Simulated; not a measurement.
# C3H9NSn: a spread of methods and bases

Aim: run C3H9NSn under a spread of inputs, and see what each costs and gives.

The runs use an electronic-structure code, Gaussian basis; the settings change from run to run.

### 1 The molecule

The structure was relaxed beforehand with PBE0-D4 in a triple-zeta def2 set. Sn takes a core potential in def2 sets; no spin-orbit term is included.

SMILES `C[CH](C)[Sn][NH2]`, 14 atoms, charge 0, spin multiplicity 1.

Atoms are counted from 1 here; the program's logs count them from 0.

Bond lengths: C1–C2 1.521 Å, C1–H6 1.095 Å, C1–H7 1.095 Å, C1–H8 1.098 Å, C2–C3 1.522 Å, C2–Sn4 2.221 Å, C2–H9 1.096 Å, C3–H10 1.098 Å, C3–H11 1.095 Å, C3–H12 1.095 Å, Sn4–N5 2.015 Å, N5–H13 1.008 Å, N5–H14 1.009 Å. Angles: C2–C1–H6 111.7°, C2–C1–H7 112.5°, C2–C1–H8 111.4°, H6–C1–H7 107.1°, H6–C1–H8 106.9°, H7–C1–H8 107.0°, C1–C2–C3 111.8°, C1–C2–Sn4 111.3°, C1–C2–H9 108.6°, C3–C2–Sn4 111.2°, C3–C2–H9 108.6°, Sn4–C2–H9 105.0°, C2–C3–H10 111.4°, C2–C3–H11 112.5°, C2–C3–H12 111.7°, H10–C3–H11 107.0°, H10–C3–H12 106.9°, H11–C3–H12 107.1° and more.

### 2 B97/STO-3G

This run has high accuracy.

File in.yaml:

```yaml
crystal:
  periodic: [false, false, false]
  atoms:
    - {symbol: C, position_ang: [-0.694736, 0.021050, 1.354213]}
    - {symbol: C, position_ang: [0.108643, -0.835101, 0.386485]}
    - {symbol: C, position_ang: [1.493569, -0.256445, 0.136906]}
    - {symbol: Sn, position_ang: [-0.988038, -1.143428, -1.519764]}
    - {symbol: N, position_ang: [-1.003294, 0.817997, -1.978931]}
    - {symbol: H, position_ang: [-0.870662, 1.025727, 0.956433]}
    - {symbol: H, position_ang: [-1.674921, -0.410877, 1.580200]}
    - {symbol: H, position_ang: [-0.169376, 0.143439, 2.310634]}
    - {symbol: H, position_ang: [0.220053, -1.837949, 0.815272]}
    - {symbol: H, position_ang: [2.052602, -0.138466, 1.074608]}
    - {symbol: H, position_ang: [2.099262, -0.889468, -0.519513]}
    - {symbol: H, position_ang: [1.441279, 0.732535, -0.329704]}
    - {symbol: H, position_ang: [-1.423752, 1.184846, -2.817968]}
    - {symbol: H, position_ang: [-0.603530, 1.557041, -1.419972]}
basis:
  gaussian: {orbitals: STO-3G}
hamiltonian: {xc: {name: B97}}
accuracy: high
```

Launch:

```sh
$ dft run in.yaml --threads 4 --pin off --events-out ev --progress --plain --max-ram 11315MiB
```

What it wrote:

```text
Functional definition: B97
  name "B97"
  cite "Becke, J. Chem. Phys. 107, 8554 (1997) doi:10.1063/1.475007"
  parameter cx = 0.1943
  parameter cx0 = 0.8094
  parameter cx1 = 0.5073
  parameter cx2 = 0.7481
  parameter css0 = 0.1737
  parameter css1 = 2.3487
  parameter css2 = -2.4868
  parameter cos0 = 0.9454
  parameter cos1 = 0.7471
  parameter cos2 = -4.5961
  exchange = spin_sum(e_x_unif_s*poly(b97_u_x, cx0, cx1, cx2)) + cx*exact_x
  correlation = spin_sum(e_c_pw_same_spin*poly(b97_u_same, css0, css1, css2))
      + integral(e_c_pw_opposite_spin*poly(b97_u_opposite, cos0, cos1, cos2))
1192 factors; integrals over basis functions are off by at most 4.4e-9 eV
mean field evaluation 1: about -167008.4181 eV, gradient 1.9e1 eV
mean field evaluation 2: about -166999.7193 eV, gradient 5.6e1 eV
mean field evaluation 4: about -167009.7080 eV, gradient 1.8e0 eV
mean field evaluation 8: about -167009.6492 eV, gradient 8.7e-2 eV
mean field evaluation 16: about -167009.6493 eV, gradient 1.0e-6 eV
mean field -167009.64925198 eV, -6137.4914068043 hartree, gradient 1.7e-8 eV, S^2 0.000000; 0 other end points of the search recorded, 0 dependent functions left out
reference -167009.64925369 eV, -6137.4914068671 hartree; 42, 42 occupied and 14, 14 virtual orbitals, 1192 factors
Total energy: -167009.64925369 eV, -6137.4914068671 hartree
```

Wall time 8 s (4 threads of Arm Neoverse V2, shared host).

### 3 BHLYP/def2-TZVPD

Set apart from the defaults: high accuracy.

in.yaml: that of step 2 with these lines changed.

```diff
@@ -18,4 +18,4 @@
 basis:
-  gaussian: {orbitals: STO-3G}
-hamiltonian: {xc: {name: B97}}
+  gaussian: {orbitals: def2-TZVPD}
+hamiltonian: {xc: {name: BHLYP}}
 accuracy: high
```

The command is unchanged.

What it wrote:

```text
Functional definition: BHLYP
  name "BHLYP"
  cite "Becke, J. Chem. Phys. 98, 1372 (1993) doi:10.1063/1.464304"
  cite "Becke, Phys. Rev. A 38, 3098 (1988) doi:10.1103/PhysRevA.38.3098"
  cite "Lee, Yang & Parr, Phys. Rev. B 37, 785 (1988) doi:10.1103/PhysRevB.37.785"
  parameter a = 0.5
  exchange = (1 - a)*b88_x + a*exact_x
  correlation = lyp_c
4954 factors; integrals over basis functions are off by at most 3.7e-9 eV
mean field evaluation 1: about -10562.4400 eV, gradient 7.9e1 eV
mean field evaluation 2: about -10545.1347 eV, gradient 1.1e2 eV
mean field evaluation 4: about -10576.3025 eV, gradient 7.1e0 eV
mean field evaluation 8: about -10576.4569 eV, gradient 5.2e-1 eV
mean field evaluation 16: about -10576.4577 eV, gradient 2.2e-4 eV
mean field -10576.45770870 eV, -388.6776518140 hartree, gradient 3.2e-8 eV, S^2 0.000000; 0 other end points of the search recorded, 0 dependent functions left out
reference -10576.45774259 eV, -388.6776530598 hartree; 28, 28 occupied and 257, 257 virtual orbitals, 4954 factors
Total energy: -10576.45774259 eV, -388.6776530598 hartree
```

It took 28 s on 4 threads of Arm Neoverse V2, shared host; peak memory 2.8 GiB.

### 4 r2SCANh/def2-TZVPD

Set apart from the defaults: atoms shaken by 0.03 Å.

File in.yaml:

```yaml
crystal:
  periodic: [false, false, false]
  atoms:
    - {symbol: C, position_ang: [-0.747610, 0.024614, 1.312705]}
    - {symbol: C, position_ang: [0.089743, -0.763551, 0.355217]}
    - {symbol: C, position_ang: [1.459788, -0.267682, 0.117145]}
    - {symbol: Sn, position_ang: [-0.950646, -1.172605, -1.512493]}
    - {symbol: N, position_ang: [-0.975773, 0.822262, -1.998313]}
    - {symbol: H, position_ang: [-0.874162, 1.041086, 0.954586]}
    - {symbol: H, position_ang: [-1.741394, -0.418937, 1.583340]}
    - {symbol: H, position_ang: [-0.191730, 0.118871, 2.361859]}
    - {symbol: H, position_ang: [0.201921, -1.793638, 0.862394]}
    - {symbol: H, position_ang: [2.005817, -0.135022, 1.065832]}
    - {symbol: H, position_ang: [2.088492, -0.895551, -0.496900]}
    - {symbol: H, position_ang: [1.446730, 0.742864, -0.292204]}
    - {symbol: H, position_ang: [-1.392155, 1.187765, -2.854195]}
    - {symbol: H, position_ang: [-0.628938, 1.596994, -1.391046]}
basis:
  gaussian: {orbitals: def2-TZVPD}
hamiltonian: {xc: {name: r2SCANh}}
```

Same command.

What it wrote, cut to the lines that bear on the results:

```text
Functional definition: r2SCANh
  name "r2SCANh"
  cite "Bursch, Neugebauer, Ehlert & Grimme, J. Chem. Phys. 156, 134105 (2022) doi:10.1063/5.0086040"
  cite "Furness, Kaplan, Ning, Perdew & Sun, J. Phys. Chem. Lett. 11, 8208 (2020) doi:10.1021/acs.jpclett.0c02405"
  cite "Furness, Kaplan, Ning, Perdew & Sun, J. Phys. Chem. Lett. 11, 9248 (2020) doi:10.1021/acs.jpclett.0c03077"
  parent r2scan
[...]
1569 factors; their error is unknown
[...]
mean field -10579.87147374 eV, -388.8031053656 hartree, gradient 3.2e-5 eV, S^2 0.000000; 0 other end points of the search recorded, 0 dependent functions left out
reference -10579.87149069 eV, -388.8031059884 hartree; 28, 28 occupied and 257, 257 virtual orbitals, 1569 factors
Total energy: -10579.87149069 eV, -388.8031059884 hartree
```

It took 9 s on 4 threads of Arm Neoverse V2, shared host; peak memory 0.69 GiB.

### 5 BHLYP/def2-SVP

This run has unrestricted orbitals.

File in.yaml:

```yaml
crystal:
  periodic: [false, false, false]
  atoms:
    - {symbol: C, position_ang: [-0.694736, 0.021050, 1.354213]}
    - {symbol: C, position_ang: [0.108643, -0.835101, 0.386485]}
    - {symbol: C, position_ang: [1.493569, -0.256445, 0.136906]}
    - {symbol: Sn, position_ang: [-0.988038, -1.143428, -1.519764]}
    - {symbol: N, position_ang: [-1.003294, 0.817997, -1.978931]}
    - {symbol: H, position_ang: [-0.870662, 1.025727, 0.956433]}
    - {symbol: H, position_ang: [-1.674921, -0.410877, 1.580200]}
    - {symbol: H, position_ang: [-0.169376, 0.143439, 2.310634]}
    - {symbol: H, position_ang: [0.220053, -1.837949, 0.815272]}
    - {symbol: H, position_ang: [2.052602, -0.138466, 1.074608]}
    - {symbol: H, position_ang: [2.099262, -0.889468, -0.519513]}
    - {symbol: H, position_ang: [1.441279, 0.732535, -0.329704]}
    - {symbol: H, position_ang: [-1.423752, 1.184846, -2.817968]}
    - {symbol: H, position_ang: [-0.603530, 1.557041, -1.419972]}
basis:
  gaussian: {orbitals: def2-SVP}
magnetization: {spin_polarized: true, initial_magnetization: 0}
hamiltonian: {xc: {name: BHLYP}}
output: {forces: true}
```

Launched as before.

What it wrote, cut to the lines that bear on the results:

```text
Functional definition: BHLYP
  name "BHLYP"
  cite "Becke, J. Chem. Phys. 98, 1372 (1993) doi:10.1063/1.464304"
  cite "Becke, Phys. Rev. A 38, 3098 (1988) doi:10.1103/PhysRevA.38.3098"
  cite "Lee, Yang & Parr, Phys. Rev. B 37, 785 (1988) doi:10.1103/PhysRevB.37.785"
[...]
1391 factors; integrals over basis functions are off by at most 1.5e-3 eV
[...]
mean field -10570.74137232 eV, -388.4675803270 hartree, gradient 3.9e-5 eV, S^2 0.000000; 0 other end points of the search recorded, 0 dependent functions left out
[...]
reference -10570.74154629 eV, -388.4675867203 hartree; 28, 28 occupied and 99, 99 virtual orbitals, 1391 factors
Total energy: -10570.74154629 eV, -388.4675867203 hartree
Atom 0 at    -0.694736     0.021050     1.354213 Å, force     0.014863     0.014355     0.059262 eV/Å
Atom 1 at     0.108643    -0.835101     0.386485 Å, force     0.032515     0.018960     0.053603 eV/Å
[...]
Atom 4 at    -1.003294     0.817997    -1.978931 Å, force     0.009412     0.158776    -0.017907 eV/Å
Atom 5 at    -0.870662     1.025727     0.956433 Å, force    -0.006678     0.019612    -0.006021 eV/Å
Atom 6 at    -1.674921    -0.410877     1.580200 Å, force    -0.028921    -0.015523     0.012696 eV/Å
Atom 7 at    -0.169376     0.143439     2.310634 Å, force    -0.007956     0.006637     0.023942 eV/Å
Atom 8 at     0.220053    -1.837949     0.815272 Å, force     0.009804    -0.001002     0.018068 eV/Å
Atom 9 at     2.052602    -0.138466     1.074608 Å, force     0.025324     0.002427     0.005256 eV/Å
Atom 10 at     2.099262    -0.889468    -0.519513 Å, force     0.022495    -0.021779    -0.015587 eV/Å
Atom 11 at     1.441279     0.732535    -0.329704 Å, force     0.001971     0.019095    -0.010830 eV/Å
Atom 12 at    -1.423752     1.184846    -2.817968 Å, force     0.011357     0.031654     0.013750 eV/Å
Atom 13 at    -0.603530     1.557041    -1.419972 Å, force    -0.019678     0.010036    -0.038527 eV/Å
Dipole moment:     0.010571     0.137033    -0.010356 e Å
```

Wall time 3.6 s (4 threads of Arm Neoverse V2, shared host).

Largest force 0.310 eV/Å, dipole 0.66 D, ⟨S²⟩ 0.000.

### 6 LC-wPBE/def2-TZVP

This run has relativity set to none.

in.yaml: that of step 5 with these lines changed.

```diff
@@ -18,5 +18,4 @@
 basis:
-  gaussian: {orbitals: def2-SVP}
-magnetization: {spin_polarized: true, initial_magnetization: 0}
-hamiltonian: {xc: {name: BHLYP}}
+  gaussian: {orbitals: def2-TZVP}
+hamiltonian: {xc: {name: LC-wPBE}, pseudopotentials: {relativity: none}}
 output: {forces: true}
```

Launched as before.

What it wrote, cut to the lines that bear on the results:

```text
Functional definition: LC-wPBE
  name "LC-wPBE"
  cite "Vydrov & Scuseria, J. Chem. Phys. 125, 234109 (2006) doi:10.1063/1.2409292"
  cite "Heyd & Scuseria, J. Chem. Phys. 120, 7274 (2004) doi:10.1063/1.1668634"
  cite "Ernzerhof & Perdew, J. Chem. Phys. 109, 3313 (1998) doi:10.1063/1.476928"
  cite "Perdew, Burke & Ernzerhof, Phys. Rev. Lett. 77, 3865 (1996) doi:10.1103/PhysRevLett.77.3865"
  parent pbe
[...]
1479 factors; their error is unknown
518 factors; integrals over basis functions are off by at most 1.5e-5 eV
[...]
mean field -10579.30542698 eV, -388.7823035307 hartree, gradient 8.0e-6 eV, S^2 0.000000; 0 other end points of the search recorded, 0 dependent functions left out
[...]
reference -10579.30542699 eV, -388.7823035310 hartree; 28, 28 occupied and 200, 200 virtual orbitals, 1479 factors
Total energy: -10579.30542699 eV, -388.7823035310 hartree
[...]
Atom 4 at    -1.003294     0.817997    -1.978931 Å, force    -0.003975    -0.201834     0.037590 eV/Å
Atom 5 at    -0.870662     1.025727     0.956433 Å, force     0.013808    -0.059882     0.017743 eV/Å
Atom 6 at    -1.674921    -0.410877     1.580200 Å, force     0.048649     0.014601    -0.012255 eV/Å
Atom 7 at    -0.169376     0.143439     2.310634 Å, force    -0.034972    -0.016550    -0.071568 eV/Å
Atom 8 at     0.220053    -1.837949     0.815272 Å, force     0.012592     0.061747     0.008735 eV/Å
Atom 9 at     2.052602    -0.138466     1.074608 Å, force    -0.045582    -0.015211    -0.065963 eV/Å
Atom 10 at     2.099262    -0.889468    -0.519513 Å, force    -0.031976     0.024971     0.033010 eV/Å
Atom 11 at     1.441279     0.732535    -0.329704 Å, force    -0.003709    -0.056925     0.027238 eV/Å
Atom 12 at    -1.423752     1.184846    -2.817968 Å, force     0.011706    -0.032628     0.028403 eV/Å
Atom 13 at    -0.603530     1.557041    -1.419972 Å, force    -0.024188    -0.071197    -0.028786 eV/Å
Dipole moment:     0.020364     0.098810     0.015628 e Å
```

Run time: 4 s. Hardware: 4 threads of Arm Neoverse V2, shared host.

Largest force 0.487 eV/Å, dipole 0.49 D.

(Part 1 of 2 ends here.)
